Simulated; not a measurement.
# ErSbPb4: what a guessed cell relaxes into

Aim: relax a trial structure of ErSbPb4 and see where it ends.

Method: DFT PBE, scalar-relativistic, plane waves, PAW; 4f electrons in the core of a trivalent norm-conserving potential.

## Step 1: The starting structure

It takes space group F-43m (No. 216, cubic). Conventional cell: a = 8.716 Å, b = 8.716 Å, c = 8.716 Å, α = 90.00°, β = 90.00°, γ = 90.00°. Around Er (site symmetry -43m) lie 12 Pb at 3.62 Å and 4 Sb at 3.77 Å. Sb (site symmetry -43m) is surrounded by 12 Pb at 3.61 Å and 4 Er at 3.77 Å. Pb (site symmetry 3m) is surrounded by 6 Pb at 3.06 to 3.10 Å and 3 Sb at 3.61 Å and 3 Er at 3.62 Å.

As a file:

```
CELL_PARAMETERS angstrom
0.00000 4.35815 4.35815
4.35815 0.00000 4.35815
4.35815 4.35815 0.00000
ATOMIC_POSITIONS crystal
Er 0.50000 0.50000 0.50000
Sb 0.75000 0.75000 0.75000
Pb 0.12424 0.12424 0.12424
Pb 0.62727 0.12424 0.12424
Pb 0.12424 0.62727 0.12424
Pb 0.12424 0.12424 0.62727
```

The cell is invented: species swapped into a database cell of LuInNi4 (F-43m, No. 216), with Er on the Lu sites, Sb on the In sites and Pb on the Ni sites. The dimensions are guesses.

## Step 2: Probe: one point on a coarse mesh

input.yaml reads:

```yaml
crystal:
  lattice:
    - [0.0, 4.35814817, 4.35814817]
    - [4.35814817, 0.0, 4.35814817]
    - [4.35814817, 4.35814817, 0.0]
  atoms:
    - { symbol: Er, position: [0.5, 0.5, 0.5] }
    - { symbol: Sb, position: [0.75, 0.75, 0.75] }
    - { symbol: Pb, position: [0.12424272, 0.12424272, 0.12424272] }
    - { symbol: Pb, position: [0.62727183, 0.12424272, 0.12424272] }
    - { symbol: Pb, position: [0.12424272, 0.62727183, 0.12424272] }
    - { symbol: Pb, position: [0.12424272, 0.12424272, 0.62727183] }
basis:
  ecutwfc: 770
kpoints:
  mp_grid: { grid: [4, 4, 4] }
hamiltonian:
  xc: pbe
  pseudopotentials:
    kind: paw
    paw: { Er: "pseudopotentials/pbe/nc/lanthanide_3plus/Er.nc.paw" }
scf:
  occupations: { method: gaussian, width: 0.1 }
  lower_state_search: "off"
output:
  forces: true
  stress: true
  eigenvalues: true
```

Command:

```bash
dft run input.yaml --threads 1 --pin off --max-ram 2560MiB --backend cpu --events-out ev --progress --plain --runs-dir out
```

Standard output (excerpt; [...] marks lines left out):

```text
[...]
SCF converged after 9 iterations
Free energy (F): -55337.218941 eV
[...]
E sigma→0 (E₀):  -55337.195787 eV
Entropy (-TS):   -0.046309 eV (-7.718 meV/atom)
Fermi energy:    12.276965 eV
[...]
--- Forces (eV/Å), atoms counted from 1 ---
  atom   1  Er    -0.00000000     0.00000000    -0.00000000
  atom   2  Sb    -0.00000000     0.00000000     0.00000000
  atom   3  Pb     0.11522637     0.11522637     0.11522637
  atom   4  Pb     0.11522637    -0.11522637    -0.11522637
  atom   5  Pb    -0.11522637     0.11522637    -0.11522637
  atom   6  Pb    -0.11522637    -0.11522637     0.11522637
[...]
--- Stress (GPa, compression-positive) ---
        7.356476       0.000000      -0.000000
       -0.000000       7.356476       0.000000
       -0.000000       0.000000       7.356476
  P = ⅓ Tr σ = 7.3565 GPa (73.565 kbar)
--- Band table (eV; the first three rows and the last of 8) ---
[...]
```

Run time: 31 s. Hardware: 1 thread of Intel Xeon at 2.50GHz (Skylake/Cascade Lake), shared host; peak memory 0.59 GiB.

From the probe: pressure 7.4 GPa, largest force 0.20 eV/Å, gap on this mesh none (metal). A guess like this is first relaxed loosely on the coarse mesh.

## Step 3: Coarse relaxation

Edit input.yaml of step 2 so:

```diff
@@ -28 +28,6 @@
   eigenvalues: true
+relax:
+  adjacent_minimum: "off"
+  f_tol: 0.04
+  max_steps: 70
+  cell: { stress_tol: 0.4 }
```

Command:

```bash
dft run input.yaml --threads 1 --pin off --max-ram 2560MiB --backend cpu --events-out ev --progress --plain --runs-dir out
```

Standard output:

```text
Warning: RAYON_NUM_THREADS=1 ignored (pool sized by the plan → 1); use --threads N
Er: read from a norm-conserving record beside PAW files; such a site has no one-centre terms, and under a hybrid no exact exchange with its core (scaled_semilocal), whatever hamiltonian.pseudopotentials.frozen_core_exchange says
Engine: dft, x86_64-unknown-linux-gnu
Pseudopotentials: kind: paw
Pseudopotential: Er, nc, valence charge 11, recommended cutoff 761.918815 eV (normal), <dir>
Pseudopotential: Sb, paw, valence charge 15, recommended cutoff 420 eV (normal), Sb.paw
Pseudopotential: Pb, paw, valence charge 14, recommended cutoff 420 eV (normal), Pb.paw
Functional definition: PBE
  parameter kappa = 0.804
  parameter beta = 0.06672455060314922
  exchange = pbe_x(kappa = kappa, mu = beta*pi^2/3)
  correlation = pbe_c(beta = beta)
Crystal: 6 atoms, lattice volume = 165.553 Å³
Basis set: ecut = 770 eV, 7991 PW (Γ), exchange–correlation on 120×120×120 points (8 copies of the dense FFT grid, shifted against one another)
Bands: 50, of which v1, the nominal top of the filled ones, is band 41 counted from 1 (40 counted from 0)
Symmetry: 24 space group operations
Space group: F-43m (ITA 216), of the structure as read, at distance tolerance 5.5e-5 Å
k-points: 8 of 64 (time reversal used)
Non-local potential: Er, projectors of the file, l = 0: 2, l = 1: 2, l = 2: 2, l = 3: 1
Non-local potential: Sb, projectors of the file, l = 0: 2, l = 1: 2, l = 2: 2, l = 3: 2
Non-local potential: Pb, projectors of the file, l = 0: 2, l = 1: 2, l = 2: 2, l = 3: 2
PAW form: soft (Blöchl's): semilocal exchange-correlation on the pseudo side does not see the compensation charge
PAW one-centre angular grid: Sb, 590 points (default); XC on 64 Gauss nodes
PAW one-centre angular grid: Pb, 590 points (default); XC on 64 Gauss nodes
Initial density: superposition of atomic densities (chi_scale 0.1, normalization cell, long waves kept (reshape's long-wave potential 0.00 eV rms))
Initial wavefunctions: pseudopotential atomic-orbital guess
Functional: x = pbe(κ = 0.804, μ = 0.2195149727645171), c = pbe(β = 0.06672455060314922)
SCF iter   1: F=—  HF=-55339.496214 eV  |F-HF|=—  |Δ(HF+E_count)|=         —  Δρ=4.02e-2  dr2=1.08e1  ethr=3.10e-3  ⟨swp⟩=8.5  Hψ=1704  notcnv=0
preconditioner: auto → Kerker (q_TF=auto, 2.427 Å⁻¹)  [metal: Δε(μ)=0.080 eV  Ē_g=13.300 eV  σ=0.100 eV  W_gap=0.42  n_scr=50 (ndim 8)  ℏωp=23.1 eV  f_vac=0.000  D(μ)=7.08/eV (n_scr^D=58)]
SCF iter   2: F=—  HF=-55337.712291 eV  |F-HF|=—  |Δ(HF+E_count)|=    1.78e0  Δρ=1.79e-2  dr2=2.22e0  ethr=3.10e-3  ⟨swp⟩=3.6  Hψ=754  notcnv=0  defer=18
preconditioner: auto → Resta (q_TF=auto, 2.427 Å⁻¹)  ε∞=3.7  [insulator: Δε(μ)=0.157 eV  Ē_g=14.029 eV  σ=0.100 eV  W_gap=0.63  n_scr=50 (ndim 8)  ℏωp=23.1 eV  f_vac=0.000  D(μ)=6.75/eV (n_scr^D=58)  ε∞_Penn≈3.7]
SCF iter   3: F=—  HF=-55337.247763 eV  |F-HF|=—  |Δ(HF+E_count)|=   4.65e-1  Δρ=6.49e-3  dr2=1.91e-1  ethr=2.71e-3  ⟨swp⟩=3.8  Hψ=572  notcnv=0  defer=18
SCF iter   4: F=—  HF=-55337.218317 eV  |F-HF|=—  |Δ(HF+E_count)|=   2.94e-2  Δρ=2.44e-3  dr2=7.84e-3  ethr=2.32e-4  ⟨swp⟩=2.8  Hψ=561  notcnv=0  defer=18
SCF iter   5: F=—  HF=-55337.219069 eV  |F-HF|=—  |Δ(HF+E_count)|=   7.51e-4  Δρ=5.69e-4  dr2=1.29e-3  ethr=9.56e-6  ⟨swp⟩=2.5  Hψ=629  notcnv=0  defer=18
SCF iter   6: F=—  HF=-55337.218826 eV  |F-HF|=—  |Δ(HF+E_count)|=   2.43e-4  Δρ=1.88e-4  dr2=1.61e-4  ethr=1.57e-6  ⟨swp⟩=2.0  Hψ=413  notcnv=0  defer=18
SCF iter   7: F=—  HF=-55337.218805 eV  |F-HF|=—  |Δ(HF+E_count)|=   2.07e-5  Δρ=3.83e-5  dr2=2.27e-6  ethr=1.96e-7  ⟨swp⟩=2.0  Hψ=666  notcnv=0  defer=18
SCF iter   8: F=—  HF=-55337.218941 eV  |F-HF|=—  |Δ(HF+E_count)|=   1.36e-4  Δρ=6.07e-6  dr2=9.36e-8  ethr=1.22e-10  ⟨swp⟩=13.1  Hψ=2648  notcnv=0
SCF iter   9: F=-55337.218941 eV  HF=-55337.218941 eV  |F-HF|=5.44e-9  |Δ(HF+E_count)|=   8.26e-9  Δρ=1.70e-6  dr2=7.49e-9  ethr=1.14e-10  ⟨swp⟩=3.6  Hψ=1502  notcnv=0
SCF 1 converged in 9 iterations: F = -55337.218941 eV  dr2 = 7.49e-9
relax step   1: F+E_penalty+E_count = -55337.21894089 eV  Δ(F+E_penalty+E_count) = +0.000e0 eV  max|allowed force component| = 1.152e-1 eV/Å  Δτ_max = 0.0000 Å  P = +7.356 GPa  Ω = 165.553 Å³  (9 SCF iters, dr2 threshold 1.00e-7 eV, accepted)
Crystal: 6 atoms, lattice volume = 190.965 Å³
Basis set: ecut = 770 eV, 9305 PW (Γ), exchange–correlation on 120×120×120 points (8 copies of the dense FFT grid, shifted against one another)
Initial density: handed on by an earlier stage of this run
Initial wavefunctions: those handed on with the density
iter 1 solved again at ethr=6.58e-4 eV; its pass at ethr=3.10e-3 eV (dr2=5.39e-1 eV) is discarded
SCF iter   1: F=—  HF=-55337.799811 eV  |F-HF|=—  |Δ(HF+E_count)|=         —  Δρ=7.71e-3  dr2=5.44e-1  ethr=6.58e-4  ⟨swp⟩=1.1  Hψ=2444  notcnv=0
preconditioner: auto → Kerker (q_TF=auto, 2.370 Å⁻¹)  [metal: Δε(μ)=0.071 eV  Ē_g=14.541 eV  σ=0.100 eV  W_gap=0.38  n_scr=50 (ndim 8)  ℏωp=21.5 eV  f_vac=0.000  D(μ)=11.02/eV (n_scr^D=112)]
SCF iter   2: F=—  HF=-55337.714775 eV  |F-HF|=—  |Δ(HF+E_count)|=   8.50e-2  Δρ=4.34e-3  dr2=1.68e-1  ethr=6.58e-4  ⟨swp⟩=3.0  Hψ=503  notcnv=0
SCF iter   3: F=—  HF=-55337.681502 eV  |F-HF|=—  |Δ(HF+E_count)|=   3.33e-2  Δρ=5.96e-4  dr2=1.07e-3  ethr=2.05e-4  ⟨swp⟩=3.1  Hψ=576  notcnv=0
SCF iter   4: F=—  HF=-55337.681485 eV  |F-HF|=—  |Δ(HF+E_count)|=   1.70e-5  Δρ=2.18e-4  dr2=2.03e-4  ethr=1.31e-6  ⟨swp⟩=2.1  Hψ=672  notcnv=0
SCF iter   5: F=—  HF=-55337.681602 eV  |F-HF|=—  |Δ(HF+E_count)|=   1.17e-4  Δρ=6.51e-5  dr2=2.06e-5  ethr=2.47e-7  ⟨swp⟩=2.0  Hψ=427  notcnv=0
SCF iter   6: F=—  HF=-55337.681601 eV  |F-HF|=—  |Δ(HF+E_count)|=   1.34e-6  Δρ=1.94e-5  dr2=8.91e-7  ethr=2.52e-8  ⟨swp⟩=2.1  Hψ=559  notcnv=0
SCF iter   7: F=-55337.681601 eV  HF=-55337.681601 eV  |F-HF|=9.38e-9  |Δ(HF+E_count)|=   9.33e-8  Δρ=3.59e-6  dr2=2.56e-8  ethr=7.32e-10  ⟨swp⟩=9.9  Hψ=1992  notcnv=0
SCF 2 converged in 7 iterations: F = -55337.681601 eV  dr2 = 2.56e-8
relax step   2: F+E_penalty+E_count = -55337.68160074 eV  Δ(F+E_penalty+E_count) = -4.627e-1 eV  max|allowed force component| = 1.262e-2 eV/Å  Δτ_max = 0.0192 Å  P = -0.482 GPa  Ω = 190.965 Å³  energy of the carried Pulay correction = -2.982e-4 eV  (7 SCF iters, dr2 threshold 6.00e-7 eV, accepted)
Crystal: 6 atoms, lattice volume = 189.180 Å³
Basis set: ecut = 770 eV, 9257 PW (Γ), exchange–correlation on 120×120×120 points (8 copies of the dense FFT grid, shifted against one another)
iter 1 solved again at ethr=2.78e-6 eV; its pass at ethr=3.10e-3 eV (dr2=2.28e-3 eV) is discarded
SCF iter   1: F=—  HF=-55337.685391 eV  |F-HF|=—  |Δ(HF+E_count)|=         —  Δρ=5.17e-4  dr2=2.26e-3  ethr=2.78e-6  ⟨swp⟩=3.0  Hψ=2136  notcnv=0
preconditioner: auto → Kerker (q_TF=auto, 2.373 Å⁻¹)  [metal: Δε(μ)=0.048 eV  Ē_g=14.184 eV  σ=0.100 eV  W_gap=0.26  n_scr=50 (ndim 8)  ℏωp=21.6 eV  f_vac=0.000  D(μ)=11.96/eV (n_scr^D=136)]
SCF iter   2: F=—  HF=-55337.685048 eV  |F-HF|=—  |Δ(HF+E_count)|=   3.43e-4  Δρ=2.59e-4  dr2=5.28e-4  ethr=2.75e-6  ⟨swp⟩=1.6  Hψ=408  notcnv=0
SCF iter   3: F=—  HF=-55337.685112 eV  |F-HF|=—  |Δ(HF+E_count)|=   6.33e-5  Δρ=4.16e-5  dr2=5.32e-6  ethr=6.44e-7  ⟨swp⟩=2.1  Hψ=446  notcnv=0
SCF iter   4: F=-55337.685112 eV  HF=-55337.685112 eV  |F-HF|=1.41e-7  |Δ(HF+E_count)|=   5.43e-9  Δρ=1.30e-5  dr2=5.01e-7  ethr=7.07e-10  ⟨swp⟩=9.8  Hψ=2088  notcnv=0
SCF 3 converged in 4 iterations: F = -55337.685112 eV  dr2 = 5.01e-7
relax step   3: F+E_penalty+E_count = -55337.68511161 eV  Δ(F+E_penalty+E_count) = -3.511e-3 eV  max|allowed force component| = 7.881e-3 eV/Å  Δτ_max = 0.0019 Å  P = -0.116 GPa  Ω = 189.180 Å³  energy of the carried Pulay correction = -2.787e-4 eV  (4 SCF iters, dr2 threshold 5.80e-7 eV, accepted)
Initial wavefunctions: pseudopotential atomic-orbital guess (no wavefunctions were taken with the density)
iter 1 solved again at ethr=5.59e-8 eV; its pass at ethr=3.10e-3 eV (dr2=4.58e-5 eV) is discarded
SCF iter   1: F=—  HF=-55337.685917 eV  |F-HF|=—  |Δ(HF+E_count)|=         —  Δρ=7.83e-5  dr2=1.11e-6  ethr=5.59e-8  ⟨swp⟩=4.5  Hψ=3047  notcnv=0
preconditioner: auto → Kerker (q_TF=auto, 2.373 Å⁻¹)  [metal: Δε(μ)=0.049 eV  Ē_g=14.202 eV  σ=0.100 eV  W_gap=0.26  n_scr=50 (ndim 8)  ℏωp=21.6 eV  f_vac=0.000  D(μ)=11.94/eV (n_scr^D=136)]
SCF iter   2: F=—  HF=-55337.686071 eV  |F-HF|=—  |Δ(HF+E_count)|=   1.54e-4  Δρ=4.12e-5  dr2=4.26e-7  ethr=1.36e-9  ⟨swp⟩=2.2  Hψ=674  notcnv=0
SCF iter   3: F=—  HF=-55337.686072 eV  |F-HF|=—  |Δ(HF+E_count)|=   1.36e-6  Δρ=3.50e-6  dr2=3.10e-8  ethr=5.20e-10  ⟨swp⟩=2.0  Hψ=731  notcnv=0
SCF iter   4: F=-55337.686072 eV  HF=-55337.686072 eV  |F-HF|=1.02e-10  |Δ(HF+E_count)|=   3.24e-9  Δρ=7.22e-7  dr2=6.36e-10  ethr=4.68e-12  ⟨swp⟩=6.2  Hψ=2014  notcnv=0
SCF 4 converged in 4 iterations: F = -55337.686072 eV  dr2 = 6.36e-10
relax step   4: F+E_penalty+E_count = -55337.68607221 eV  Δ(F+E_penalty+E_count) = -9.606e-4 eV  max|allowed force component| = 7.913e-3 eV/Å  Δτ_max = 0.0000 Å  P = -0.104 GPa  Ω = 189.180 Å³  stress off target by 1.04e-1 GPa  SCF on the basis re-selected at this cell (its energy is not comparable with the rows above)  (4 SCF iters)
basis re-selected at this cell: Δ(F+E_penalty+E_count) = -9.606e-4 eV, ΔP = +0.013 GPa vs the last step (what re-selecting the basis moved, of the pressure what is left beyond the Pulay correction that the steps carried, after the strain that the cell walked since its last selection, with what the two solves' SCF thresholds leave and, on support functions, any second-order correction that the steps lacked; it is no measure of the basis error at this ecutwfc). This SCF's stress stands 1.04e-1 GPa from its target on what of the cell is left free (relax.cell.stress_tol is 4.00e-1 GPa) and its largest allowed force component is 7.91e-3 eV/Å (relax.f_tol is 4.00e-2 eV/Å): within both
SCF converged after 4 iterations
Free energy (F): -55337.686072 eV
Harris-Foulkes:  -55337.686072 eV  (|F-HF|=1.02e-10)
Internal energy: -55337.626387 eV  (E = F + TS)
E sigma→0 (E₀):  -55337.656230 eV
Entropy (-TS):   -0.059685 eV (-9.948 meV/atom)
Fermi energy:    10.285976 eV
--- Per-component energies (eV) ---
  E_band       = -501.783414
  E_kinetic    = 1662.966271
  E_local      = -6585.770857  (includes V_loc(G=0)·N_el)
  E_nonlocal   = 1753.616021
  E_hartree    = 2667.045433
  E_xc         = -1332.747149
  E_vxc        = -830.893593  (∫ρ·V_xc dr)
  E_paw        = -46199.034865  (= ΣΔE_a)
  E_vpaw       = -1835.792786  (= ΣTr[D̂ρ^β])
  E_aug_tail   = -0.000003  (compensation charges beyond the density's cutoff)
  E_ewald      = -7303.701239
  E_smearing   = -0.059685  (= −TS)
  E_closure    = -0.000000  (closes the sum)
  Σ components = -55337.686072   (vs F -55337.686072, Δ=0.00e0)
--- Forces (eV/Å), atoms counted from 1 ---
  atom   1  Er     0.00000000     0.00000000     0.00000000
  atom   2  Sb     0.00000000     0.00000000     0.00000000
  atom   3  Pb    -0.00791334    -0.00791334    -0.00791334
  atom   4  Pb    -0.00791334     0.00791334     0.00791334
  atom   5  Pb     0.00791334    -0.00791334     0.00791334
  atom   6  Pb     0.00791334     0.00791334    -0.00791334
  max |Σ_I F_I| component: 1.02e-16 eV/Å
--- Stress (GPa, compression-positive) ---
       -0.103648       0.000000       0.000000
        0.000000      -0.103648       0.000000
       -0.000000       0.000000      -0.103648
  P = ⅓ Tr σ = -0.1036 GPa (-1.036 kbar)
--- Band table (eV; the first three rows and the last of 8) ---
  k-point 0: bands = ["-42.2489", "-18.5185", "-18.5185", "-18.5185", "-18.5182", "-18.5182", "-15.9414", "-15.9414", "-15.9414", "-7.2439", "-7.0552", "-7.0552", "-7.0552", "-7.0312", "-7.0312", "-6.7893", "-6.7893", "-6.7893", "-6.6379", "-6.6379", "-6.6379", "-6.6208", "-6.6208", "-6.5933", "-6.5933", "-6.5933", "-6.4207", "-6.4207", "-6.4207", "-1.3125", "2.2074", "3.2022", "3.2022", "3.2022", "5.5943", "6.8715", "6.8715", "6.8715", "8.4225", "8.4225", "9.7838", "9.7838", "9.7838", "10.6931", "12.7107", "12.7107", "12.7107", "13.5567", "13.5567", "15.2270"]
  k-point 1: bands = ["-42.2489", "-18.5185", "-18.5185", "-18.5185", "-18.5182", "-18.5182", "-15.9416", "-15.9414", "-15.9414", "-7.1883", "-7.0366", "-7.0366", "-7.0296", "-6.9639", "-6.9639", "-6.7895", "-6.7695", "-6.7695", "-6.6698", "-6.6615", "-6.6615", "-6.6383", "-6.6270", "-6.6270", "-6.6017", "-6.6017", "-6.4971", "-6.4971", "-6.4207", "-1.0152", "1.6297", "2.4287", "3.0682", "3.0682", "6.3627", "7.0972", "7.0972", "8.0879", "8.5457", "8.5457", "9.1743", "10.3298", "10.3298", "11.7613", "12.3797", "12.3797", "12.9786", "13.3405", "13.3405", "13.8982"]
  k-point 2: bands = ["-42.2489", "-18.5185", "-18.5185", "-18.5185", "-18.5182", "-18.5182", "-15.9419", "-15.9414", "-15.9414", "-7.1399", "-7.0293", "-7.0293", "-6.9425", "-6.8021", "-6.7929", "-6.7929", "-6.7881", "-6.7786", "-6.7786", "-6.7006", "-6.7006", "-6.6736", "-6.6736", "-6.6386", "-6.6264", "-6.6264", "-6.5648", "-6.5648", "-6.4207", "-0.4504", "0.5858", "2.2612", "2.9510", "2.9510", "6.5131", "7.1614", "7.1614", "9.2347", "9.2548", "9.2548", "10.3935", "10.4112", "10.4112", "11.8740", "11.9954", "11.9954", "12.1511", "12.9288", "13.1831", "13.1831"]
  k-point 7: bands = ["-42.2489", "-18.5185", "-18.5185", "-18.5185", "-18.5182", "-18.5182", "-15.9417", "-15.9416", "-15.9415", "-6.9958", "-6.9890", "-6.9872", "-6.9871", "-6.8316", "-6.8231", "-6.8078", "-6.7962", "-6.7322", "-6.7274", "-6.7262", "-6.7254", "-6.6750", "-6.6732", "-6.6341", "-6.6330", "-6.6050", "-6.6033", "-6.5611", "-6.5598", "0.2424", "0.3185", "1.2881", "2.5327", "3.1180", "7.1681", "7.3436", "7.9151", "9.4880", "9.5919", "9.6432", "10.1807", "10.2749", "10.4924", "11.5513", "11.8574", "12.2028", "12.5444", "12.7497", "13.0333", "13.3795"]
--- Relaxed structure (3 steps of the walk, 3 accepted, 1 SCFs on fresh bases) ---
  F+E_penalty+E_count = -55337.68607221 eV   max|allowed force component| = 7.913e-3 eV/Å   (the final SCF, on the basis selected at the relaxed cell)
  cell:  # Å, volume = 189.1796 Å³
    - [2.2674405546385374e-33, 4.556326049550906, 4.556326049550906]
    - [4.556326049550906, 1.9617182326648018e-33, 4.556326049550906]
    - [4.556326049550906, 4.556326049550906, 2.547686016447794e-34]
  atoms:
    - { symbol: Er, position: [0.5, 0.5, 0.5] }
    - { symbol: Sb, position: [0.7500000000000001, 0.7500000000000001, 0.7500000000000001] }
    - { symbol: Pb, position: [0.12538949361535168, 0.12538949361535168, 0.12538949361535173] }
    - { symbol: Pb, position: [0.6238315191539452, 0.12538949361535168, 0.12538949361535168] }
    - { symbol: Pb, position: [0.12538949361535168, 0.6238315191539452, 0.12538949361535168] }
    - { symbol: Pb, position: [0.12538949361535168, 0.12538949361535168, 0.6238315191539452] }
```

Wall time 1.9 min (1 thread of Intel Xeon at 2.50GHz (Skylake/Cascade Lake), shared host); peak memory 0.64 GiB.

Step by step:

| step | energy from step 1 (eV/cell) | largest force component (eV/Å) | pressure (GPa) | volume (Å³) |
| --- | --- | --- | --- | --- |
| 1 | 0.0000 | 0.1152 | 7.36 | 165.55 |
| 2 | -0.4627 | 0.0126 | -0.48 | 190.96 |
| 3 | -0.4662 | 0.0079 | -0.12 | 189.18 |
| 4 | -0.4671 | 0.0079 | -0.10 | 189.18 |

Step 1 is the start. Step 4 repeats the geometry before it on a plane-wave basis chosen anew for that cell, so its energy need not be comparable with the rows above.

Lengths and angles in the start's conventional setting:

|  | before | after | change |
| --- | --- | --- | --- |
| a (Å) | 8.716 | 9.113 | +4.5 % |
| b (Å) | 8.716 | 9.113 | +4.5 % |
| c (Å) | 8.716 | 9.113 | +4.5 % |
| volume (Å³/atom) | 27.59 | 31.53 | +14.3 % |
| shortest distance (Å) | 3.063 | 3.212 | +4.9 % |
| space group (0.01 Å) | F-43m | F-43m | same |

Forces and stress were held to the start's 24 operations: a distortion of lower symmetry was not tested.

(Part 1 of 2 ends here.)
